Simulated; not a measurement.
**CH5NO2SW: a spread of methods and bases**

Aim: run CH5NO2SW under a spread of inputs, and see what each costs and gives.

Computed with an electronic-structure code, Gaussian basis. Level: the settings change from run to run.

### 1 The relaxed structure

The geometry comes from an earlier relaxation with PBE0-D4 in a triple-zeta def2 set; it is a stationary point, not always the lowest conformer. W takes a core potential in def2 sets; no spin-orbit term is included.

SMILES `C[O][W]([NH2])(=[O])=[S]`, 11 atoms, charge 0, spin multiplicity 1.

Atoms are counted from 1 here; the program's logs count them from 0.

Bond lengths: C1–O2 1.407 Å, C1–H7 1.093 Å, C1–H8 1.093 Å, C1–H9 1.092 Å, O2–W3 1.858 Å, W3–N4 1.933 Å, W3–O5 1.702 Å, W3–S6 2.143 Å, N4–H10 1.009 Å, N4–H11 1.009 Å. Angles: O2–C1–H7 110.6°, O2–C1–H8 109.6°, O2–C1–H9 108.7°, H7–C1–H8 109.3°, H7–C1–H9 109.6°, H8–C1–H9 109.0°, C1–O2–W3 139.1°, O2–W3–N4 111.0°, O2–W3–O5 108.5°, O2–W3–S6 109.0°, N4–W3–O5 107.5°, N4–W3–S6 108.6°, O5–W3–S6 112.4°, W3–N4–H10 122.9°, W3–N4–H11 124.3°, H10–N4–H11 111.9°.

### 2 B2GP-PLYP/def2-SVP

Set apart from the defaults: charge +1, multiplicity 2, atoms shaken by 0.03 Å, a point charge of 0.50 e beside it.

File in.yaml:

```yaml
crystal:
  periodic: [false, false, false]
  atoms:
    - {symbol: C, position_ang: [-0.485344, -1.059025, 1.784898]}
    - {symbol: O, position_ang: [0.413096, -0.436899, 0.858814]}
    - {symbol: W, position_ang: [0.521862, 0.927527, -0.423641]}
    - {symbol: N, position_ang: [0.305816, 0.244014, -2.212543]}
    - {symbol: O, position_ang: [2.102681, 1.631605, -0.393881]}
    - {symbol: S, position_ang: [-1.027776, 2.258432, -0.024182]}
    - {symbol: H, position_ang: [-1.255803, -0.374501, 2.001005]}
    - {symbol: H, position_ang: [-0.952476, -1.920039, 1.202842]}
    - {symbol: H, position_ang: [0.048246, -1.357815, 2.691845]}
    - {symbol: H, position_ang: [1.071510, 0.012809, -2.839966]}
    - {symbol: H, position_ang: [-0.614195, 0.120495, -2.659575]}
basis:
  gaussian: {orbitals: def2-SVP, point_charges: [{charge: 0.50, position_ang: [6.778, -0.114, -0.037]}]}
total_charge: 1
magnetization: {spin_polarized: true, initial_magnetization: 1}
hamiltonian: {xc: {name: B2GP-PLYP}}
output: {forces: true}
```

The run is started by

```sh
> dft run in.yaml --threads 2 --pin off --events-out ev --progress --plain --max-ram 20480MiB --backend cpu
```

Standard output:

```text
Functional definition: B2GP-PLYP
  name "B2GP-PLYP"
  cite "Karton, Tarnopolsky, Lamère, Schatz & Martin, J. Phys. Chem. A 112, 12868 (2008) doi:10.1021/jp801805p"
  cite "Becke, Phys. Rev. A 38, 3098 (1988) doi:10.1103/PhysRevA.38.3098"
  cite "Lee, Yang & Parr, Phys. Rev. B 37, 785 (1988) doi:10.1103/PhysRevB.37.785"
  parameter a = 0.65
  parameter c = 0.36
  exchange = (1 - a)*b88_x + a*exact_x
  correlation = (1 - c)*lyp_c + c*(mp2_os + mp2_ss)
1277 factors; integrals over basis functions are off by at most 1.1e-3 eV
mean field evaluation 1: about -19299.7338 eV, gradient 6.5e1 eV
mean field evaluation 2: about -19299.8955 eV, gradient 6.5e1 eV
mean field evaluation 4: about -19314.4402 eV, gradient 2.3e1 eV
mean field evaluation 8: about -19316.7268 eV, gradient 7.7e-1 eV
mean field evaluation 16: about -19316.8155 eV, gradient 1.5e-1 eV
mean field evaluation 32: about -19316.8220 eV, gradient 7.1e-3 eV
mean field evaluation 64: about -19316.8220 eV, gradient 4.7e-6 eV
mean field evaluation 96: about -19302.4079 eV, gradient 4.1e1 eV
mean field evaluation 128: about -19316.5961 eV, gradient 1.4e0 eV
mean field -19316.82199790 eV, -709.8801150106 hartree, gradient 4.8e-6 eV, S^2 0.845291; 6 other end points of the search recorded, 0 dependent functions left out
9 core orbitals not correlated: weight in the atoms' cores, before any rotation towards them, 1.000 or more for the frozen orbitals, at most 0.000 for the correlated occupied ones
reference -19316.82214676 eV, -709.8801204813 hartree; 23, 22 occupied and 99, 100 virtual orbitals, 1277 factors
second order -38.29892898 eV of doubles, -0.00000000 eV of singles
the calculation of the forces begins
Total energy: -19330.60976120 eV, -710.3868059660 hartree
Atom 0 at    -0.485344    -1.059025     1.784898 Å, force     0.084012    -2.071141    -1.632042 eV/Å
Atom 1 at     0.413096    -0.436899     0.858814 Å, force     0.316368     1.420928    -0.912363 eV/Å
Atom 2 at     0.521862     0.927527    -0.423641 Å, force     9.650727    -4.005826    -0.936981 eV/Å
Atom 3 at     0.305816     0.244014    -2.212543 Å, force    -0.737894     0.277277     0.575459 eV/Å
Atom 4 at     2.102681     1.631605    -0.393881 Å, force    -4.318775    -1.811154     0.109082 eV/Å
Atom 5 at    -1.027776     2.258432    -0.024182 Å, force    -5.108574     4.741286     1.295303 eV/Å
Atom 6 at    -1.255803    -0.374501     2.001005 Å, force    -1.214399     1.119363     0.627210 eV/Å
Atom 7 at    -0.952476    -1.920039     1.202842 Å, force     0.627761     0.647289     1.136325 eV/Å
Atom 8 at     0.048246    -1.357815     2.691845 Å, force     0.089229    -0.139079    -0.169853 eV/Å
Atom 9 at     1.071510     0.012809    -2.839966 Å, force     0.149951     0.067460    -0.190606 eV/Å
Atom 10 at    -0.614195     0.120495    -2.659575 Å, force     0.365632    -0.249592     0.085416 eV/Å
Dipole moment:    -1.127530    -0.339508    -0.212107 e Å
```

It took 48 s on 2 threads of AMD EPYC 7R13, shared host; peak memory 0.9 GiB.

Largest force 10.491 eV/Å, ⟨S²⟩ 0.845.

### 3 PBEsol/x2c-TZVPPall

Set apart from the defaults: unrestricted orbitals.

File in.yaml:

```yaml
crystal:
  periodic: [false, false, false]
  atoms:
    - {symbol: C, position_ang: [-0.490220, -1.057013, 1.728479]}
    - {symbol: O, position_ang: [0.435887, -0.472843, 0.844834]}
    - {symbol: W, position_ang: [0.509628, 0.895766, -0.410065]}
    - {symbol: N, position_ang: [0.286318, 0.204058, -2.201664]}
    - {symbol: O, position_ang: [2.048128, 1.619255, -0.330308]}
    - {symbol: S, position_ang: [-1.068459, 2.290291, -0.012673]}
    - {symbol: H, position_ang: [-1.284063, -0.347814, 1.978257]}
    - {symbol: H, position_ang: [-0.930782, -1.944287, 1.265642]}
    - {symbol: H, position_ang: [0.034381, -1.354373, 2.639162]}
    - {symbol: H, position_ang: [1.060716, 0.046328, -2.828913]}
    - {symbol: H, position_ang: [-0.601534, 0.120643, -2.672730]}
basis:
  gaussian: {orbitals: x2c-TZVPPall}
magnetization: {spin_polarized: true, initial_magnetization: 0}
hamiltonian: {xc: {name: PBEsol}}
output: {forces: true}
```

The run is started by

```sh
> dft run in.yaml --threads 2 --pin off --events-out ev --progress --plain --max-ram 20480MiB --backend cuda --devices 0, --max-vram 18GiB
```

Standard output:

```text
Functional definition: PBEsol
  name "PBEsol"
  cite "Perdew et al., Phys. Rev. Lett. 100, 136406 (2008) doi:10.1103/PhysRevLett.100.136406"
  cite "Perdew, Burke & Ernzerhof, Phys. Rev. Lett. 77, 3865 (1996) doi:10.1103/PhysRevLett.77.3865"
  parent pbesol
  exchange = pbesol_x
  correlation = pbesol_c
2015 factors; their error is unknown
mean field evaluation 1: about -456710.1864 eV, gradient 8.5e1 eV
mean field evaluation 2: about -456450.5724 eV, gradient 2.6e2 eV
mean field evaluation 4: about -456728.4511 eV, gradient 4.0e1 eV
mean field evaluation 8: about -456734.0689 eV, gradient 2.9e0 eV
mean field evaluation 16: about -456734.0838 eV, gradient 3.5e-2 eV
mean field -456734.08384075 eV, -16784.6679956664 hartree, gradient 2.2e-5 eV, S^2 0.000000; 0 other end points of the search recorded, 0 dependent functions left out
the calculation of the forces begins
reference -456734.08390666 eV, -16784.6679980885 hartree; 62, 62 occupied and 271, 271 virtual orbitals, 2015 factors
Total energy: -456734.08390666 eV, -16784.6679980885 hartree
Relativity: scalar
Atom 0 at    -0.490220    -1.057013     1.728479 Å, force     0.114288     0.078982    -0.131945 eV/Å
Atom 1 at     0.435887    -0.472843     0.844834 Å, force     0.149240     0.182936    -0.167644 eV/Å
Atom 2 at     0.509628     0.895766    -0.410065 Å, force    -0.436087    -0.396417    -0.119466 eV/Å
Atom 3 at     0.286318     0.204058    -2.201664 Å, force     0.072317     0.196883     0.644732 eV/Å
Atom 4 at     2.048128     1.619255    -0.330308 Å, force     0.373093     0.184650     0.031253 eV/Å
Atom 5 at    -1.068459     2.290291    -0.012673 Å, force     0.011842     0.003950     0.004700 eV/Å
Atom 6 at    -1.284063    -0.347814     1.978257 Å, force    -0.249186     0.220386     0.067600 eV/Å
Atom 7 at    -0.930782    -1.944287     1.265642 Å, force    -0.138055    -0.263571    -0.128201 eV/Å
Atom 8 at     0.034381    -1.354373     2.639162 Å, force     0.154029    -0.096268     0.278173 eV/Å
Atom 9 at     1.060716     0.046328    -2.828913 Å, force     0.357466    -0.070833    -0.279270 eV/Å
Atom 10 at    -0.601534     0.120643    -2.672730 Å, force    -0.408947    -0.040699    -0.199931 eV/Å
Dipole moment:    -0.302370    -0.774333    -0.266663 e Å
```

It took 8.5 s on 1 × H100 (card shared with other runs) with 2 threads of AMD EPYC 7R13, shared host; peak host memory 0.96 GiB.

Largest force 0.678 eV/Å, dipole 4.19 D, ⟨S²⟩ 0.000.

### 4 revPBE0/x2c-TZVPPall

Options: a grid of angular degree 23, D3(BJ) with three-body dispersion.

in.yaml, as its differences from that of step 3:

```diff
@@ -15,5 +15,4 @@
 basis:
-  gaussian: {orbitals: x2c-TZVPPall}
-magnetization: {spin_polarized: true, initial_magnetization: 0}
-hamiltonian: {xc: {name: PBEsol}}
+  gaussian: {orbitals: x2c-TZVPPall, final_grid: {core_spheres: 8, valence_spheres: 7, degree: 23}}
+hamiltonian: {xc: {name: revPBE0}, dispersion: d3bjatm}
 output: {forces: true}
```

The command is unchanged.

Standard output:

```text
Functional definition: revPBE0
  name "revPBE0"
  cite "Zhang & Yang, Phys. Rev. Lett. 80, 890 (1998) doi:10.1103/PhysRevLett.80.890"
  cite "Adamo & Barone, J. Chem. Phys. 110, 6158 (1999) doi:10.1063/1.478522"
  cite "Perdew, Burke & Ernzerhof, Phys. Rev. Lett. 77, 3865 (1996) doi:10.1103/PhysRevLett.77.3865"
  parameter a = 0.25
  parameter kappa = 1.245
  parameter beta = 0.06672455060314922
  exchange = (1 - a)*pbe_x(kappa = kappa, mu = beta*pi^2/3) + a*exact_x
  correlation = pbe_c(beta = beta)
2203 factors; their error is unknown
mean field evaluation 1: about -456904.2335 eV, gradient 1.0e2 eV
mean field evaluation 2: about -456760.5424 eV, gradient 3.0e2 eV
mean field evaluation 4: about -456919.8238 eV, gradient 3.2e1 eV
mean field evaluation 8: about -456921.5103 eV, gradient 6.3e-1 eV
mean field evaluation 16: about -456922.1282 eV, gradient 2.3e-3 eV
mean field -456922.12823160 eV, -16791.5784995690 hartree, gradient 1.6e-5 eV, S^2 0.000000; 0 other end points of the search recorded, 0 dependent functions left out
the calculation of the forces begins
reference -456922.12829095 eV, -16791.5785017499 hartree; 62, 62 occupied and 271, 271 virtual orbitals, 2203 factors
Total energy: -456922.72163318 eV, -16791.6003066748 hartree
Relativity: scalar
Atom 0 at    -0.490220    -1.057013     1.728479 Å, force    -0.116436    -0.038717     0.083459 eV/Å
Atom 1 at     0.435887    -0.472843     0.844834 Å, force     0.132634     0.191997    -0.232955 eV/Å
Atom 2 at     0.509628     0.895766    -0.410065 Å, force     0.073249     0.061709     0.040515 eV/Å
Atom 3 at     0.286318     0.204058    -2.201664 Å, force     0.019237     0.052903     0.171350 eV/Å
Atom 4 at     2.048128     1.619255    -0.330308 Å, force    -0.290848    -0.149786    -0.015129 eV/Å
Atom 5 at    -1.068459     2.290291    -0.012673 Å, force     0.155258    -0.153363    -0.045060 eV/Å
Atom 6 at    -1.284063    -0.347814     1.978257 Å, force     0.020896    -0.011902    -0.014447 eV/Å
Atom 7 at    -0.930782    -1.944287     1.265642 Å, force     0.005633     0.022149     0.002698 eV/Å
Atom 8 at     0.034381    -1.354373     2.639162 Å, force    -0.003955     0.010727    -0.022415 eV/Å
Atom 9 at     1.060716     0.046328    -2.828913 Å, force    -0.031752     0.007074     0.014127 eV/Å
Atom 10 at    -0.601534     0.120643    -2.672730 Å, force     0.036082     0.007210     0.017857 eV/Å
Dipole moment:    -0.311751    -0.785327    -0.275416 e Å
```

It took 7 s on 1 × H100 (card shared with other runs) with 2 threads of AMD EPYC 7R13, shared host; peak host memory 1.1 GiB.

Largest force 0.330 eV/Å, dipole 4.27 D.

### 5 wB97/def2-SVPD

in.yaml, as its differences from that of step 4:

```diff
@@ -15,4 +15,3 @@
 basis:
-  gaussian: {orbitals: x2c-TZVPPall, final_grid: {core_spheres: 8, valence_spheres: 7, degree: 23}}
-hamiltonian: {xc: {name: revPBE0}, dispersion: d3bjatm}
-output: {forces: true}
+  gaussian: {orbitals: def2-SVPD}
+hamiltonian: {xc: {name: wB97}}
```

The run is started by

```sh
> dft run in.yaml --threads 2 --pin off --events-out ev --progress --plain --max-ram 20480MiB --backend cpu
```

Standard output:

```text
Functional definition: wB97
  name "wB97"
  cite "Chai & Head-Gordon, J. Chem. Phys. 128, 084106 (2008) doi:10.1063/1.2834918"
  cite "Becke, J. Chem. Phys. 107, 8554 (1997) doi:10.1063/1.475007"
  parameter omega = 0.4/bohr
  parameter cx1 = 1.13116
  parameter cx2 = -2.74915
  parameter cx3 = 12.0900
  parameter cx4 = -5.71642
  parameter css1 = -2.55352
  parameter css2 = 11.8926
  parameter css3 = -26.9452
  parameter css4 = 17.0927
  parameter cos1 = 3.99051
  parameter cos2 = -17.0066
  parameter cos3 = 1.07292
  parameter cos4 = 8.88211
  # The coefficients of nought are those of the uniform gas.
  exchange = spin_sum(e_x_unif_sr(omega)*poly(b97_u_x, 1, cx1, cx2, cx3, cx4)) + exact_x_lr(omega)
  correlation = spin_sum(e_c_pw_same_spin*poly(b97_u_same, 1, css1, css2, css3, css4))
      + integral(e_c_pw_opposite_spin*poly(b97_u_opposite, 1, cos1, cos2, cos3, cos4))
1620 factors; their error is unknown
730 factors; integrals over basis functions are off by at most 3.4e-5 eV
mean field evaluation 1: about -19344.9832 eV, gradient 8.4e1 eV
mean field evaluation 2: about -19300.4484 eV, gradient 1.8e2 eV
mean field evaluation 4: about -19358.3592 eV, gradient 1.1e1 eV
mean field evaluation 8: about -19358.5830 eV, gradient 5.0e-1 eV
mean field evaluation 16: about -19358.5068 eV, gradient 2.1e-3 eV
mean field -19358.50683201 eV, -711.4120044093 hartree, gradient 8.7e-5 eV, S^2 0.000000; 0 other end points of the search recorded, 0 dependent functions left out
reference -19358.50681579 eV, -711.4120038132 hartree; 32, 32 occupied and 156, 156 virtual orbitals, 1620 factors
Total energy: -19358.50681579 eV, -711.4120038132 hartree
```

Run time: 14 s. Hardware: 2 threads of AMD EPYC 7R13, shared host; peak memory 0.55 GiB.

### 6 BLYP/def2-mTZVP

This run has density fitting with def2-universal-jkfit, a grid of angular degree 47, D3(BJ) with three-body dispersion, high accuracy.

in.yaml, as its differences from that of step 5:

```diff
@@ -15,3 +15,5 @@
 basis:
-  gaussian: {orbitals: def2-SVPD}
-hamiltonian: {xc: {name: wB97}}
+  gaussian: {orbitals: def2-mTZVP, fitting: {mean_field: def2-universal-jkfit}, final_grid: {core_spheres: 20, valence_spheres: 16, degree: 47}}
+hamiltonian: {xc: {name: BLYP}, dispersion: d3bjatm}
+accuracy: high
+output: {forces: true}
```

Same command.

Standard output:

```text
Functional definition: BLYP
  name "BLYP"
  cite "Becke, Phys. Rev. A 38, 3098 (1988) doi:10.1103/PhysRevA.38.3098"
  cite "Lee, Yang & Parr, Phys. Rev. B 37, 785 (1988) doi:10.1103/PhysRevB.37.785"
  parameter beta = 0.0042
  parameter a = 0.04918
  parameter b = 0.132
  parameter c = 0.2533
  parameter d = 0.349
  exchange = b88_x(beta = beta)
  correlation = lyp_c(a = a, b = b, c = c, d = d)
751 factors; integrals over basis functions are off by at most 8.8e-1 eV
mean field evaluation 1: about -19341.3924 eV, gradient 1.2e2 eV
mean field evaluation 2: about -19071.1745 eV, gradient 3.4e2 eV
mean field evaluation 4: about -19361.9915 eV, gradient 6.4e1 eV
mean field evaluation 8: about -19369.0208 eV, gradient 5.4e0 eV
mean field evaluation 16: about -19369.0894 eV, gradient 6.2e-4 eV
mean field -19369.08935060 eV, -711.8009047941 hartree, gradient 2.4e-8 eV, S^2 0.000000; 0 other end points of the search recorded, 0 dependent functions left out
the calculation of the forces begins
reference -19369.08941527 eV, -711.8009071710 hartree; 32, 32 occupied and 127, 127 virtual orbitals, 751 factors
Total energy: -19369.73189399 eV, -711.8245178281 hartree
Atom 0 at    -0.490220    -1.057013     1.728479 Å, force    -0.411328    -0.265993     0.383421 eV/Å
Atom 1 at     0.435887    -0.472843     0.844834 Å, force     0.571776    -0.561872     0.364102 eV/Å
Atom 2 at     0.509628     0.895766    -0.410065 Å, force    -0.796927    -0.548355    -0.370683 eV/Å
Atom 3 at     0.286318     0.204058    -2.201664 Å, force    -0.049702    -0.212515    -0.367808 eV/Å
Atom 4 at     2.048128     1.619255    -0.330308 Å, force     2.000556     0.929482     0.122901 eV/Å
Atom 5 at    -1.068459     2.290291    -0.012673 Å, force    -1.051847     0.929065     0.280227 eV/Å
Atom 6 at    -1.284063    -0.347814     1.978257 Å, force    -0.158955     0.109615     0.061972 eV/Å
Atom 7 at    -0.930782    -1.944287     1.265642 Å, force    -0.105360    -0.167257    -0.060465 eV/Å
Atom 8 at     0.034381    -1.354373     2.639162 Å, force     0.067420    -0.069139     0.182265 eV/Å
Atom 9 at     1.060716     0.046328    -2.828913 Å, force     0.349413    -0.089676    -0.335972 eV/Å
Atom 10 at    -0.601534     0.120643    -2.672730 Å, force    -0.415045    -0.053355    -0.259960 eV/Å
Dipole moment:    -0.289516    -0.773070    -0.274014 e Å
```

Run time: 7 s. Hardware: 2 threads of AMD EPYC 7R13, shared host; peak memory 0.28 GiB.

Largest force 2.209 eV/Å, dipole 4.18 D.

### 7 SVWN5/def2-SVP

This run has charge -1, multiplicity 2, relativity set to scalar.

in.yaml, as its differences from that of step 6:

```diff
@@ -15,5 +15,5 @@
 basis:
-  gaussian: {orbitals: def2-mTZVP, fitting: {mean_field: def2-universal-jkfit}, final_grid: {core_spheres: 20, valence_spheres: 16, degree: 47}}
-hamiltonian: {xc: {name: BLYP}, dispersion: d3bjatm}
-accuracy: high
-output: {forces: true}
+  gaussian: {orbitals: def2-SVP}
+total_charge: -1
+magnetization: {spin_polarized: true, initial_magnetization: 1}
+hamiltonian: {xc: {name: SVWN5}, pseudopotentials: {relativity: scalar}}
```

Launched as before.

Standard output:

```text
Functional definition: SVWN5
  name "SVWN5"
  cite "Dirac, Proc. Camb. Phil. Soc. 26, 376 (1930) doi:10.1017/S0305004100016108"
  cite "Slater, Phys. Rev. 81, 385 (1951) doi:10.1103/PhysRev.81.385"
  cite "Vosko, Wilk & Nusair, Can. J. Phys. 58, 1200 (1980) doi:10.1139/p80-159"
  exchange = slater_x
  correlation = vwn5_c
1418 factors; their error is unknown
mean field evaluation 1: about -19286.3207 eV, gradient 5.5e1 eV
mean field evaluation 2: about -19148.7149 eV, gradient 1.8e2 eV
mean field evaluation 4: about -19297.6722 eV, gradient 1.7e1 eV
mean field evaluation 8: about -19298.8543 eV, gradient 8.9e-1 eV
mean field evaluation 16: about -19298.7897 eV, gradient 4.1e-3 eV
mean field evaluation 32: about -19296.8040 eV, gradient 8.1e0 eV
mean field -19298.78971562 eV, -709.2174408596 hartree, gradient 1.1e-5 eV, S^2 0.751184; 8 other end points of the search recorded, 0 dependent functions left out
reference -19298.78977348 eV, -709.2174429857 hartree; 33, 32 occupied and 98, 99 virtual orbitals, 1418 factors
Total energy: -19298.78977348 eV, -709.2174429857 hartree
Relativity: scalar
```

Wall time 6.5 s (2 threads of AMD EPYC 7R13, shared host); peak memory 0.28 GiB.

⟨S²⟩ 0.751.

### 8 rPW86-PBE/def2-SVPD

This run has unrestricted orbitals, atoms shaken by 0.15 Å.

File in.yaml:

```yaml
crystal:
  periodic: [false, false, false]
  atoms:
    - {symbol: C, position_ang: [-0.186381, -1.125049, 1.861318]}
    - {symbol: O, position_ang: [0.830462, -0.703616, 1.077886]}
    - {symbol: W, position_ang: [0.627877, 0.851934, -0.344366]}
    - {symbol: N, position_ang: [0.058369, -0.019573, -2.003651]}
    - {symbol: O, position_ang: [1.787865, 1.352969, -0.476011]}
    - {symbol: S, position_ang: [-1.035328, 2.096980, -0.072240]}
    - {symbol: H, position_ang: [-1.061093, -0.216711, 1.837936]}
    - {symbol: H, position_ang: [-0.936904, -1.947874, 1.310486]}
    - {symbol: H, position_ang: [0.103488, -1.295857, 2.541218]}
    - {symbol: H, position_ang: [0.924779, 0.118629, -2.742726]}
    - {symbol: H, position_ang: [-0.386489, -0.061390, -2.669878]}
basis:
  gaussian: {orbitals: def2-SVPD}
magnetization: {spin_polarized: true, initial_magnetization: 0}
hamiltonian: {xc: {name: rPW86-PBE}}
output: {forces: true}
```

Launched as before.

Standard output:

```text
Functional definition: rPW86-PBE
  name "rPW86-PBE"
  cite "Murray, Lee & Langreth, J. Chem. Theory Comput. 5, 2754 (2009) doi:10.1021/ct900365q"
  cite "Perdew, Burke & Ernzerhof, Phys. Rev. Lett. 77, 3865 (1996) doi:10.1103/PhysRevLett.77.3865"
  parent pbe
  exchange = rpw86_x
  correlation = pbe_c
1620 factors; their error is unknown
mean field evaluation 1: about -19339.8035 eV, gradient 8.3e1 eV
mean field evaluation 2: about -19157.8893 eV, gradient 2.0e2 eV
mean field evaluation 4: about -19364.9957 eV, gradient 2.2e1 eV
mean field evaluation 8: about -19366.7251 eV, gradient 1.3e0 eV
mean field evaluation 16: about -19366.6586 eV, gradient 2.7e-3 eV
mean field -19366.65856486 eV, -711.7115750658 hartree, gradient 1.8e-5 eV, S^2 0.000000; 0 other end points of the search recorded, 0 dependent functions left out
the calculation of the forces begins
reference -19366.65872180 eV, -711.7115808334 hartree; 32, 32 occupied and 156, 156 virtual orbitals, 1620 factors
Total energy: -19366.65872180 eV, -711.7115808334 hartree
Atom 0 at    -0.186381    -1.125049     1.861318 Å, force   -17.949965     8.361149   -30.888249 eV/Å
Atom 1 at     0.830462    -0.703616     1.077886 Å, force     2.135259     2.483912    -3.007322 eV/Å
Atom 2 at     0.627877     0.851934    -0.344366 Å, force   -71.057274   -38.510906     9.774664 eV/Å
Atom 3 at     0.058369    -0.019573    -2.003651 Å, force    15.224967     1.268539    11.857763 eV/Å
Atom 4 at     1.787865     1.352969    -0.476011 Å, force    73.072649    33.290957    -8.547463 eV/Å
Atom 5 at    -1.035328     2.096980    -0.072240 Å, force    -2.710754     3.816696     1.087883 eV/Å
Atom 6 at    -1.061093    -0.216711     1.837936 Å, force     1.843215    -2.030338     1.030082 eV/Å
Atom 7 at    -0.936904    -1.947874     1.310486 Å, force     2.073207     1.084020     1.397407 eV/Å
Atom 8 at     0.103488    -1.295857     2.541218 Å, force    11.732800    -8.076899    30.416164 eV/Å
Atom 9 at     0.924779     0.118629    -2.742726 Å, force    -0.912932    -0.615558     2.369677 eV/Å
Atom 10 at    -0.386489    -0.061390    -2.669878 Å, force   -13.451172    -1.071572   -15.490605 eV/Å
Dipole moment:     0.473413    -0.144119    -0.529298 e Å
```

Wall time 26 s (2 threads of AMD EPYC 7R13, shared host); peak memory 0.52 GiB.

Largest force 81.411 eV/Å, dipole 3.48 D, ⟨S²⟩ 0.000.

(Continued in part 2 of 2.)
